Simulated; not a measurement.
**InP: random displacements**

The task, for InP: see what random moves of the atoms cost.

The COD entry's cell or inner coordinates are ideal or old and differ from later refinements, so a difference from it is no clean test against experiment.

Program: an electronic-structure code. Level of theory: DFT r2SCAN, scalar-relativistic, plane waves, PAW. These are calculated values, not measurements.

### Step 1. The structure to begin with

The structure is cubic, space group F-43m (No. 216). Conventional cell: a = 5.861 Å, b = 5.861 Å, c = 5.861 Å, α = 90.00°, β = 90.00°, γ = 90.00°. In (site symmetry -43m) is surrounded by 4 P at 2.54 Å. Around P (site symmetry -43m) lie 4 In at 2.54 Å.

Structure file:

```
In P
1.0
     5.86100    0.00000    0.00000
     0.00000   -5.86100    0.00000
     0.00000    0.00000   -5.86100
In P
4 4
Direct
  0.00000 0.50000 0.50000
  0.50000 0.00000 0.50000
  0.50000 0.50000 0.00000
  0.00000 0.00000 0.00000
  0.75000 0.75000 0.75000
  0.25000 0.25000 0.75000
  0.25000 0.75000 0.25000
  0.75000 0.25000 0.25000
```

No relaxation comes first: the listed cell is the starting point.

### Step 2. The reference cell

The reference gives a free energy of -25486.9335 eV, pressure 1.69 GPa, largest force 0.000 eV/Å and gap on the mesh 1.17 eV. It was computed beforehand with the settings of the runs below.

### Step 3. Next: random displacements

All atoms are moved at random with no net shift, in some cells together with a random strain.

### Step 4. rms move = 0.093 Å

input.yaml

```yaml
crystal:
  lattice:
    - [5.861, 0.0, 0.0]
    - [0.0, -5.861, 0.0]
    - [0.0, 0.0, -5.861]
  atoms:
    - { symbol: In, position: [0.0052665707, 0.4874667348, 0.4989053566] }
    - { symbol: In, position: [0.4952161846, 0.004546808, 0.4968686405] }
    - { symbol: In, position: [0.5013363552, 0.4994404867, -0.0068542735] }
    - { symbol: In, position: [-0.0020561732, -0.0052971312, 0.0126650881] }
    - { symbol: P, position: [0.7620820497, 0.7735671687, 0.7419365484] }
    - { symbol: P, position: [0.2451305309, 0.2523185215, 0.7545846129] }
    - { symbol: P, position: [0.2521843974, 0.7449779837, 0.2673460632] }
    - { symbol: P, position: [0.7408400846, 0.2429794278, 0.234547964] }
basis:
  ecutwfc: 500
kpoints:
  mp_grid: { grid: [6, 6, 6] }
hamiltonian:
  xc: r2scan
scf:
  occupations: { method: gaussian, width: 0.05 }
output:
  forces: true
  stress: true
  eigenvalues: true
```

Launch:

```bash
> dft run input.yaml --threads 2 --pin off --max-ram 5120MiB --backend cpu --events-out ev --progress --plain --runs-dir out
```

What it wrote, shortened:

```text
Warning: RAYON_NUM_THREADS=2 ignored (pool sized by the plan → 2); use --threads N
[...]
Pseudopotentials: kind: paw
Pseudopotential: In, paw, valence charge 13, recommended cutoff 500 eV (meta_gga), In.paw
Pseudopotential: P, paw, valence charge 5, recommended cutoff 500 eV (meta_gga), P.paw
Functional definition: r2SCAN
[...]
Crystal: 8 atoms, lattice volume = 201.333 Å³
Basis set: ecut = 500 eV, 5137 PW (Γ), exchange–correlation on 180×180×180 points (64 copies of the dense FFT grid, shifted against one another)
Bands: 44, of which v1, the nominal top of the filled ones, is band 36 counted from 1 (35 counted from 0)
Symmetry: 1 space group operations
Space group: P1 (ITA 1), of the structure as read, at distance tolerance 5.9e-5 Å
k-points: 112 of 216 (time reversal used)
[...]
SCF iter   1: F=—  HF=-25486.651549 eV  |F-HF|=—  |Δ(HF+E_count)|=         —  Δρ=6.58e-3  dr2=6.81e-2  dr2_τ=4.58e-2  ethr=1.77e-3  ⟨swp⟩=9.1  Hψ=22401  notcnv=0
[...]
SCF iter   7: F=-25486.686342 eV  HF=-25486.686342 eV  |F-HF|=4.37e-11  |Δ(HF+E_count)|=   9.50e-9  Δρ=1.48e-6  dr2=6.60e-9  dr2_τ=2.51e-10  ethr=1.39e-10  ⟨swp⟩=5.0  Hψ=16509  notcnv=0
[...]
SCF converged after 7 iterations
Free energy (F): -25486.686342 eV
[...]
E sigma→0 (E₀):  -25486.686342 eV
Fermi energy:    7.430562 eV
[...]
--- Forces (eV/Å), atoms counted from 1 ---
  atom   1  In    -0.91448295    -0.25027138     0.01384245
  atom   2  In     0.11012933    -0.23480573    -0.34250826
  atom   3  In     0.13441806    -0.90332795     0.24897644
  atom   4  In     0.69268507     0.10162833     0.11476788
  atom   5  P     -0.46440850     1.30061316     0.00515248
  atom   6  P      0.16744313     0.45405141    -0.16933952
  atom   7  P      0.02601495     0.11203008     0.96662365
  atom   8  P      0.24820523    -0.57991895    -0.83751546
[...]
--- Stress (GPa, compression-positive) ---
        1.989489       0.123103      -0.988209
        0.123103       1.890003       0.033448
       -0.988209       0.033448       1.935366
  P = ⅓ Tr σ = 1.9383 GPa (19.383 kbar)
--- Band table (eV; the first three rows and the last of 112) ---
[...]
```

It took 46 s on 2 threads of Intel Xeon 6975P-C (Granite Rapids), shared host; peak memory 1.3 GiB.

### Step 5. Point rms move = 0.049 Å

input.yaml

```yaml
crystal:
  lattice:
    - [5.8161823693, -0.0112902789, 0.0603249123]
    - [0.0112902789, -5.8419893747, -0.0097292573]
    - [-0.0603249123, -0.0097292573, -5.8599788195]
  atoms:
    - { symbol: In, position: [-0.0004325432, 0.5005459496, 0.5026398131] }
    - { symbol: In, position: [0.5057086534, -0.0024469046, 0.4922343184] }
    - { symbol: In, position: [0.5019688268, 0.4931841737, -0.0020383404] }
    - { symbol: In, position: [-0.0056100672, 0.0038843919, -0.0018704376] }
    - { symbol: P, position: [0.7425658718, 0.7434024758, 0.7556311049] }
    - { symbol: P, position: [0.2513497073, 0.2539447285, 0.7549292757] }
    - { symbol: P, position: [0.2536386957, 0.7460897486, 0.2459018823] }
    - { symbol: P, position: [0.7508108554, 0.2613954365, 0.2525723836] }
basis:
  ecutwfc: 500
kpoints:
  mp_grid: { grid: [6, 6, 6] }
hamiltonian:
  xc: r2scan
scf:
  occupations: { method: gaussian, width: 0.05 }
output:
  forces: true
  stress: true
  eigenvalues: true
```

Launch:

```bash
> dft run input.yaml --threads 2 --pin off --max-ram 5120MiB --backend cpu --events-out ev --progress --plain --runs-dir out
```

What it wrote, shortened:

```text
[...]
SCF converged after 7 iterations
Free energy (F): -25486.778433 eV
[...]
E sigma→0 (E₀):  -25486.778433 eV
Fermi energy:    7.599615 eV
[...]
--- Forces (eV/Å), atoms counted from 1 ---
  atom   1  In     0.28954951    -0.50542201    -0.12587685
  atom   2  In    -0.31553322    -0.26657063    -0.28465064
  atom   3  In    -0.32091070    -0.47284051    -0.17959027
  atom   4  In     0.15172047     0.04495554    -0.14006913
  atom   5  P      0.42449919    -0.32573970     0.31959564
  atom   6  P     -0.07586805     0.76514655     0.52008448
  atom   7  P     -0.31886461    -0.08824168    -0.07377385
  atom   8  P      0.16540840     0.84871657    -0.03572200
[...]
--- Stress (GPa, compression-positive) ---
        2.939105      -0.433051      -2.045224
       -0.433051       2.663466      -0.325438
       -2.045224      -0.325438       2.628649
  P = ⅓ Tr σ = 2.7437 GPa (27.437 kbar)
--- Band table (eV; the first three rows and the last of 112) ---
[...]
```

It took 53 s on 2 threads of Intel Xeon 6975P-C (Granite Rapids), shared host; peak memory 1.3 GiB.

### Step 6. Point rms move = 0.366 Å

input.yaml

```yaml
crystal:
  lattice:
    - [6.2771047513, 0.1400192997, -0.058181375]
    - [-0.1400192997, -5.8513096192, 0.302250828]
    - [0.058181375, 0.302250828, -5.9229767103]
  atoms:
    - { symbol: In, position: [-0.0293408946, 0.4817383099, 0.4905846358] }
    - { symbol: In, position: [0.427733842, -0.0102360179, 0.4628225392] }
    - { symbol: In, position: [0.5548999348, 0.5395537817, 0.0211324545] }
    - { symbol: In, position: [-0.0008098271, 0.0017434422, -0.0011622633] }
    - { symbol: P, position: [0.7693709219, 0.6925700534, 0.7128608027] }
    - { symbol: P, position: [0.2908745241, 0.215817005, 0.7299841098] }
    - { symbol: P, position: [0.2137228719, 0.766318682, 0.2773913601] }
    - { symbol: P, position: [0.7735486269, 0.3124947438, 0.3063863612] }
basis:
  ecutwfc: 500
kpoints:
  mp_grid: { grid: [6, 6, 6] }
hamiltonian:
  xc: r2scan
scf:
  occupations: { method: gaussian, width: 0.05 }
output:
  forces: true
  stress: true
  eigenvalues: true
```

Launch:

```bash
> dft run input.yaml --threads 2 --pin off --max-ram 5120MiB --backend cpu --events-out ev --progress --plain --runs-dir out
```

What it wrote, shortened:

```text
[...]
SCF converged after 8 iterations
Free energy (F): -25476.635180 eV
[...]
E sigma→0 (E₀):  -25476.635166 eV
Entropy (-TS):   -0.000028 eV (-0.003 meV/atom)
Fermi energy:    6.418003 eV
[...]
--- Forces (eV/Å), atoms counted from 1 ---
  atom   1  In    16.27983023    -5.81645800    -8.33735287
  atom   2  In     6.99449671    -1.71132244    -0.76599978
  atom   3  In    -1.28671488     1.14534792    -0.05123399
  atom   4  In    -0.18730379    -0.25731941     0.54288869
  atom   5  P     -3.13493932    -5.24709590    -4.17454725
  atom   6  P     -2.51155073    -4.19520422    -4.94290017
  atom   7  P     -3.14902090     4.75900104     5.08535645
  atom   8  P    -13.00481315    11.32305884    12.64381757
[...]
--- Stress (GPa, compression-positive) ---
       12.979045      -9.496278      -7.454446
       -9.496278      13.329070      18.968466
       -7.454446      18.968465      16.059836
  P = ⅓ Tr σ = 14.1227 GPa (141.227 kbar)
--- Band table (eV; the first three rows and the last of 112) ---
[...]
```

It took 56 s on 2 threads of Intel Xeon 6975P-C (Granite Rapids), shared host; peak memory 1.4 GiB.

### Step 7. rms move = 0.234 Å

input.yaml

```yaml
crystal:
  lattice:
    - [5.861, 0.0, 0.0]
    - [0.0, -5.861, 0.0]
    - [0.0, 0.0, -5.861]
  atoms:
    - { symbol: In, position: [-0.0136370597, 0.5031649307, 0.5128800426] }
    - { symbol: In, position: [0.4851865221, 0.0012043283, 0.4820071328] }
    - { symbol: In, position: [0.4968836524, 0.4923441288, 0.0329414363] }
    - { symbol: In, position: [0.0373329727, -0.0205574785, -0.0161443875] }
    - { symbol: P, position: [0.7568013693, 0.7535947195, 0.7870579028] }
    - { symbol: P, position: [0.2894476864, 0.2591207382, 0.7276326482] }
    - { symbol: P, position: [0.207879793, 0.7424230162, 0.2020198308] }
    - { symbol: P, position: [0.7401050638, 0.2687056168, 0.271605394] }
basis:
  ecutwfc: 500
kpoints:
  mp_grid: { grid: [6, 6, 6] }
hamiltonian:
  xc: r2scan
scf:
  occupations: { method: gaussian, width: 0.05 }
output:
  forces: true
  stress: true
  eigenvalues: true
```

Launch:

```bash
> dft run input.yaml --threads 2 --pin off --max-ram 5120MiB --backend cpu --events-out ev --progress --plain --runs-dir out
```

What it wrote, shortened:

```text
Warning: RAYON_NUM_THREADS=2 ignored (pool sized by the plan → 2); use --threads N
[...]
Pseudopotentials: kind: paw
Pseudopotential: In, paw, valence charge 13, recommended cutoff 500 eV (meta_gga), In.paw
Pseudopotential: P, paw, valence charge 5, recommended cutoff 500 eV (meta_gga), P.paw
Functional definition: r2SCAN
[...]
Crystal: 8 atoms, lattice volume = 201.333 Å³
Basis set: ecut = 500 eV, 5137 PW (Γ), exchange–correlation on 180×180×180 points (64 copies of the dense FFT grid, shifted against one another)
Bands: 44, of which v1, the nominal top of the filled ones, is band 36 counted from 1 (35 counted from 0)
Symmetry: 1 space group operations
Space group: P1 (ITA 1), of the structure as read, at distance tolerance 5.9e-5 Å
k-points: 112 of 216 (time reversal used)
[...]
SCF converged after 7 iterations
Free energy (F): -25484.690292 eV
[...]
E sigma→0 (E₀):  -25484.690292 eV
Fermi energy:    7.409101 eV
[...]
--- Forces (eV/Å), atoms counted from 1 ---
  atom   1  In     0.43065645    -0.41162561    -0.54853742
  atom   2  In     0.79979569     1.74661583     0.34622306
  atom   3  In     0.22168165    -0.36156482     1.28916581
  atom   4  In    -2.48535953    -5.27982277     2.95120324
  atom   5  P     -1.42204957     0.18801425     1.70793037
  atom   6  P     -1.79980994    -0.53275533    -1.20984210
  atom   7  P      3.12088706     2.93911935    -5.22848749
  atom   8  P      1.13421811     1.71204267     0.69233130
[...]
--- Stress (GPa, compression-positive) ---
        4.371730       3.346130      -3.054152
        3.346130       6.022579      -2.207057
       -3.054153      -2.207057       4.995056
  P = ⅓ Tr σ = 5.1298 GPa (51.298 kbar)
--- Band table (eV; the first three rows and the last of 112) ---
[...]
```

It took 46 s on 2 threads of Intel Xeon 6975P-C (Granite Rapids), shared host; peak memory 1.3 GiB.

### Step 8. Point rms move = 0.445 Å

input.yaml

```yaml
crystal:
  lattice:
    - [5.861, 0.0, 0.0]
    - [0.0, -5.861, 0.0]
    - [0.0, 0.0, -5.861]
  atoms:
    - { symbol: In, position: [0.0207192192, 0.4572244501, 0.4748644935] }
    - { symbol: In, position: [0.5491579826, 0.0064508024, 0.4277994323] }
    - { symbol: In, position: [0.4809063214, 0.535472359, -0.0058839039] }
    - { symbol: In, position: [0.0092478759, 0.0068571725, 0.0726311189] }
    - { symbol: P, position: [0.7390449779, 0.8636606774, 0.7151517144] }
    - { symbol: P, position: [0.2409377401, 0.2234597864, 0.793404919] }
    - { symbol: P, position: [0.2243402156, 0.7523923697, 0.2860868037] }
    - { symbol: P, position: [0.7356456673, 0.1544823825, 0.235945422] }
basis:
  ecutwfc: 500
kpoints:
  mp_grid: { grid: [6, 6, 6] }
hamiltonian:
  xc: r2scan
scf:
  occupations: { method: gaussian, width: 0.05 }
output:
  forces: true
  stress: true
  eigenvalues: true
```

Launch:

```bash
> dft run input.yaml --threads 2 --pin off --max-ram 5120MiB --backend cpu --events-out ev --progress --plain --runs-dir out
```

What it wrote, shortened:

```text
[...]
SCF converged after 8 iterations
Free energy (F): -25475.459024 eV
[...]
E sigma→0 (E₀):  -25475.459024 eV
Fermi energy:    7.382019 eV
[...]
--- Forces (eV/Å), atoms counted from 1 ---
  atom   1  In    -1.50577618     0.69266609    -2.17035782
  atom   2  In   -16.59607556     9.82851609   -12.86879787
  atom   3  In     0.53584933    -0.11190791     1.03516452
  atom   4  In     4.61060009     2.42301572     5.85466039
  atom   5  P      2.39852517     4.61814948    -4.53817415
  atom   6  P      0.61160171    -1.05589078     1.39528278
  atom   7  P      2.20042159     1.01469076     0.05710297
  atom   8  P      7.74487745   -17.40923744    11.23511607
[...]
--- Stress (GPa, compression-positive) ---
       23.961350      -3.671954      14.750632
       -3.671955      11.132315     -11.809510
       14.750633     -11.809510      21.595029
  P = ⅓ Tr σ = 18.8962 GPa (188.962 kbar)
--- Band table (eV; the first three rows and the last of 112) ---
[...]
```

It took 52 s on 2 threads of Intel Xeon 6975P-C (Granite Rapids), shared host; peak memory 1.4 GiB.

(Part 1 of 2 ends here.)
